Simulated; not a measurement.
# SrO: single points about a listed cell, part 2 of 2

Aim: see how energy, forces, stress and gap of SrO answer to further strains and shifts, distortions that keep the symmetry, other functionals. Nothing is relaxed unless a step says so.

DFT PBEsol, scalar-relativistic, plane waves, PAW. Earlier steps stand in the parts before.

## Step 6: The same system, input altered

The input, input.yaml:

```yaml
crystal:
  lattice:
    - [3.4166286303, 0.0, 0.0]
    - [-1.7083143151, 2.9588871891, 0.0]
    - [0.0, 0.0, 6.0714460286]
  atoms:
    - { symbol: Sr, position: [0.33333333, 0.66666667, 0.25] }
    - { symbol: Sr, position: [0.66666667, 0.33333333, 0.75] }
    - { symbol: O, position: [0.0, 0.0, 0.0068239235] }
    - { symbol: O, position: [0.0, 0.0, 0.4931760765] }
basis:
  ecutwfc: 420
kpoints:
  mp_grid: { grid: [9, 9, 6] }
hamiltonian:
  xc: pbesol
  hubbard: { sites: [{ species: Sr, l: p, u_eff: 20.0 }] }
scf:
  occupations: { method: gaussian, width: 0.02 }
  max_iter: 80
output:
  forces: true
  eigenvalues: true
  stress: true
```

Run with:

```
$ dft run input.yaml --threads 1 --pin off --max-ram 1331MiB --backend cpu --events-out ev --progress --plain --runs-dir out
```

Standard output, shortened:

```text
Warning: RAYON_NUM_THREADS=1 ignored (pool sized by the plan → 1); use --threads N
Sr: projections on atomic orbitals take those of the free atom [Ar 3d10] 4s2 4p6 5s2, of charge +0.00 (hamiltonian.pseudopotentials.projection_atoms); the dataset's partial waves leave at most 2.8e-6 of an orbital's norm unspanned inside its sphere
Sr: the file doesn't list 5p, so it is added from the neutral free atom; the dataset's partial waves leave at most 9.3e-5 of an orbital's norm unspanned inside its sphere
O: projections on atomic orbitals take those of the free atom [He] 2s2 2p4, of charge +0.00 (hamiltonian.pseudopotentials.projection_atoms); the dataset's partial waves leave at most 1.9e-8 of an orbital's norm unspanned inside its sphere
[...]
Pseudopotentials: kind: paw
Pseudopotential: Sr, paw, valence charge 10, recommended cutoff 420 eV (normal), Sr.paw
[...]
SCF converged after 8 iterations
Free energy (F): -8100.156299 eV
[...]
E sigma→0 (E₀):  -8100.156299 eV
Fermi energy:    11.986577 eV
[...]
--- Forces (eV/Å), atoms counted from 1 ---
  atom   1  Sr    -0.00000000    -0.00000000     0.00000000
  atom   2  Sr     0.00000000     0.00000000     0.00000000
  atom   3  O     -0.00000000    -0.00000000    -0.66079691
  atom   4  O     -0.00000000    -0.00000000     0.66079691
[...]
--- Stress (GPa, compression-positive) ---
       17.311955       0.000000       0.000000
        0.000000      17.311955       0.000000
        0.000000       0.000000      11.253814
  P = ⅓ Tr σ = 15.2926 GPa (152.926 kbar)
--- Band table (eV; the first three rows and the last of 48) ---
  k-point 0: bands = ["-23.4415", "-22.9637", "-6.1533", "-5.0866", "-4.6087", "-4.6087", "-4.4733", "-4.1411", "-4.1411", "-2.0987", "7.1450", "9.5060", "9.5060", "9.5869", "9.5869", "10.6942", "13.2789", "14.4990", "15.1957", "16.5753"]
[...]
Occupation matrices written to <dir>
```

It took 21 s on 1 thread of an x86-64 CPU, shared host; peak memory 0.4 GiB.

## Step 7: A look at that input

The run converged and reported no error. That alone doesn't make the input a sound one.

In the input, hamiltonian.hubbard.sites is [{species: Sr, l: p, u_eff: 20.0}]. A U of this value distorts the shell's occupations and the levels near the Fermi energy.

The way back: delete hamiltonian.hubbard.sites.

| run | ending | energy change | pressure (GPa) | gap (eV) | force (eV/Å) | cycles | time |
| --- | --- | --- | --- | --- | --- | --- | --- |
| step 5 | converged | 0 | 7.8 | 3.06 | 0.64 | 7 | 13 s |
| altered | converged | +2.90 eV/atom (U changed: no physical gain or loss) | 15.3 | 2.58 | 0.66 | 8 | 21 s |

Changing the Hubbard U moves the energy by +2.90 eV/atom, and the pressure goes from 7.8 to 15.3 GPa, the gap on the mesh goes from 3.06 to 2.58 eV and the largest force goes from 0.64 to 0.66 eV/Å. The U term adds an energy of its own, so the shift says nothing about which run is better. Cost: 8 SCF cycles against 7, 21 s against 13 s.

## Step 8: Another functional, on a distorted cell: LDA

Against the listed cell: strain xx, yy, zz, yz, xz, xy = -3.8, -3.8, +2.2, +0.0, +0.0, +0.0 %.

The input, input.yaml:

```yaml
crystal:
  lattice:
    - [3.4178012153, 0.0, 0.0]
    - [-1.7089006077, 2.9599026776, 0.0]
    - [0.0, 0.0, 6.353276418]
  atoms:
    - { symbol: Sr, position: [0.33333333, 0.66666667, 0.25] }
    - { symbol: Sr, position: [0.66666667, 0.33333333, 0.75] }
    - { symbol: O, position: [0.0, 0.0, 0.0] }
    - { symbol: O, position: [0.0, 0.0, 0.5] }
basis:
  ecutwfc: 420
kpoints:
  mp_grid: { grid: [9, 9, 6] }
hamiltonian:
  xc: lda
scf:
  occupations: { method: gaussian, width: 0.02 }
output:
  forces: true
  stress: true
  eigenvalues: true
  populations: true
```

Run with:

```
$ dft run input.yaml --threads 1 --pin off --max-ram 1331MiB --backend cpu --events-out ev --progress --plain --runs-dir out
```

Standard output, shortened:

```text
Warning: RAYON_NUM_THREADS=1 ignored (pool sized by the plan → 1); use --threads N
[...]
Pseudopotentials: kind: paw
Pseudopotential: Sr, paw, valence charge 10, recommended cutoff 420 eV (normal), Sr.paw
Pseudopotential: O, paw, valence charge 6, recommended cutoff 420 eV (normal), O.paw
Functional definition: SPW92
[...]
Crystal: 4 atoms, lattice volume = 64.272 Å³
Basis set: ecut = 420 eV, 1245 PW (Γ)
Bands: 20, of which v1, the nominal top of the filled ones, is band 16 counted from 1 (15 counted from 0)
Symmetry: 24 space group operations
Space group: P63/mmc (ITA 194), of the structure as read, at distance tolerance 4.0e-5 Å
k-points: 48 of 486
[...]
SCF iter   1: F=—  HF=-8005.282657 eV  |F-HF|=—  |Δ(HF+E_count)|=         —  Δρ=1.43e-2  dr2=1.30e-1  ethr=1.77e-3  ⟨swp⟩=9.6  Hψ=6393  notcnv=0
[...]
E sigma→0 (E₀):  -8005.254295 eV
Fermi energy:    10.098243 eV
[...]
--- Forces (eV/Å), atoms counted from 1 ---
  atom   1  Sr     0.00000000    -0.00000000     0.00000000
  atom   2  Sr    -0.00000000     0.00000000     0.00000000
  atom   3  O     -0.00000000    -0.00000000    -0.00000000
  atom   4  O      0.00000000     0.00000000     0.00000000
[...]
--- Stress (GPa, compression-positive) ---
        2.483177       0.000000       0.000000
       -0.000000       2.483177       0.000000
        0.000000       0.000000      -9.756141
  P = ⅓ Tr σ = -1.5966 GPa (-15.966 kbar)
--- Band table (eV; the first three rows and the last of 48) ---
  k-point 0: bands = ["-23.9087", "-23.7949", "-8.3725", "-6.5801", "-5.5550", "-5.4459", "-5.4459", "-5.4081", "-5.4081", "-3.7320", "5.8438", "7.8213", "7.8213", "8.0132", "8.0132", "8.5381", "11.8611", "13.5830", "13.6629", "14.9559"]
[...]
--- Löwdin populations: 4 sites ---
  site symbol       q [e]
     0     Sr      8.3459
     1     Sr      8.3459
     2      O      7.3181
     3      O      7.3181
  spilling = 0.021002 (of n_electrons = 32.000000)
```

Wall time 10 s (1 thread of an x86-64 CPU, shared host); peak memory 0.34 GiB.

By site:

| atom | Löwdin electrons |
| --- | --- |
| Sr1 | 8.35 |
| Sr2 | 8.35 |
| O3 | 7.32 |
| O4 | 7.32 |

The Löwdin counts miss 0.67 of the 32 electrons, which the atomic orbitals do not span, so they are no charges.

## Step 9: Changed: xc r2scan, spin_polarized true, ecutwfc left out

input.yaml, as its differences from that of step 8:

```diff
@@ -10,4 +10,2 @@
     - { symbol: O, position: [0.0, 0.0, 0.5] }
-basis:
-  ecutwfc: 420
 kpoints:
@@ -15,3 +13,3 @@
 hamiltonian:
-  xc: lda
+  xc: r2scan
 scf:
@@ -20,4 +18,5 @@
   forces: true
+  eigenvalues: true
   stress: true
-  eigenvalues: true
-  populations: true
+magnetization:
+  spin_polarized: true
```

Run with:

```
$ dft run input.yaml --threads 1 --pin off --max-ram 1331MiB --backend cpu --events-out ev --progress --plain --runs-dir out
```

Standard output, shortened:

```text
Warning: RAYON_NUM_THREADS=1 ignored (pool sized by the plan → 1); use --threads N
[...]
Pseudopotentials: kind: paw
Pseudopotential: Sr, paw, valence charge 10, recommended cutoff 500 eV (meta_gga), Sr.paw
Pseudopotential: O, paw, valence charge 6, recommended cutoff 500 eV (meta_gga), O.paw
Functional definition: r2SCAN
[...]
Crystal: 4 atoms, lattice volume = 64.272 Å³
Basis set: ecut = 500 eV, 1643 PW (Γ), exchange–correlation on 100×100×192 points (64 copies of the dense FFT grid, shifted against one another)
Bands: 20, of which v1, the nominal top of the filled ones, is band 16 counted from 1 (15 counted from 0)
Symmetry: 24 space group operations
Space group: P63/mmc (ITA 194), of the structure as read, at distance tolerance 4.0e-5 Å
k-points: 48 of 486
[...]
Per-site moments (μB) at R_I (Å): [(0.0, 1.044899707410791), (0.0, 1.044899707410791), (0.0, 1.044899707410791), (0.0, 1.044899707410791)]
Free energy (F): -8253.612434 eV
[...]
E sigma→0 (E₀):  -8253.612434 eV
Fermi energy:    10.524195 eV
[...]
--- Forces (eV/Å), atoms counted from 1 ---
  atom   1  Sr    -0.00000000    -0.00000000     0.00000000
  atom   2  Sr     0.00000000     0.00000000     0.00000000
  atom   3  O      0.00000000     0.00000000     0.00000000
  atom   4  O      0.00000000     0.00000000    -0.00000000
[...]
--- Stress (GPa, compression-positive) ---
        8.140817      -0.000000       0.000000
       -0.000000       8.140817       0.000000
        0.000000       0.000000      -3.299609
  P = ⅓ Tr σ = 4.3273 GPa (43.273 kbar)
--- Band table (eV; the first three rows and the last of 96) ---
  k-point 0 ↑: bands = ["-25.0610", "-24.9480", "-9.2522", "-7.7326", "-6.0463", "-5.9799", "-5.9799", "-5.9466", "-5.9466", "-4.5170", "6.0958", "7.9386", "7.9386", "8.1186", "8.1186", "8.6523", "12.7922", "14.3881", "14.4113", "15.7142"]
[...]
```

Wall time 21 s (1 thread of an x86-64 CPU, shared host); peak memory 0.55 GiB.

| run | ending | energy change | pressure (GPa) | gap (eV) | force (eV/Å) | cycles | time |
| --- | --- | --- | --- | --- | --- | --- | --- |
| step 8 | converged | - | -1.6 | 3.12 | 0.00 | 6 | 10 s |
| variant | converged | not comparable | 4.3 | 3.74 | 0.00 | 8 | 21 s |

A change of functional puts the total energy on another scale; the pressure goes from -1.6 to 4.3 GPa and the gap on the mesh goes from 3.12 to 3.74 eV. The spin polarisation and cutoff changed too. Cost: 8 SCF cycles against 6, 21 s against 10 s.

## Step 10: Summary of results

What follows sums up all 2 parts.

```
step                                          case  energy (meV/atom)  pressure (GPa)  largest force (eV/Å)  gap on the mesh (eV)
   2               a change within the space group               +0.0            -5.3                  0.00                  2.55
   4               a change within the space group               -7.9            -4.2                  0.00                  2.63
   5                a distortion of lower symmetry               +8.6             7.8                  0.64                  3.06
   8  another functional, on a distorted cell: LDA                n/a            -1.6                  0.00                  3.12
```

Energies are counted from step 2, with the smearing taken to zero. Other atoms or functionals have another zero of energy (n/a). 

**Reading.** Among the distorted cells of the listed formula and level the largest force, 0.64 eV/Å, comes in step 5, shared by 2 atoms. Among the distorted cells of the listed formula and level the gap runs from 2.55 eV to 3.06 eV.
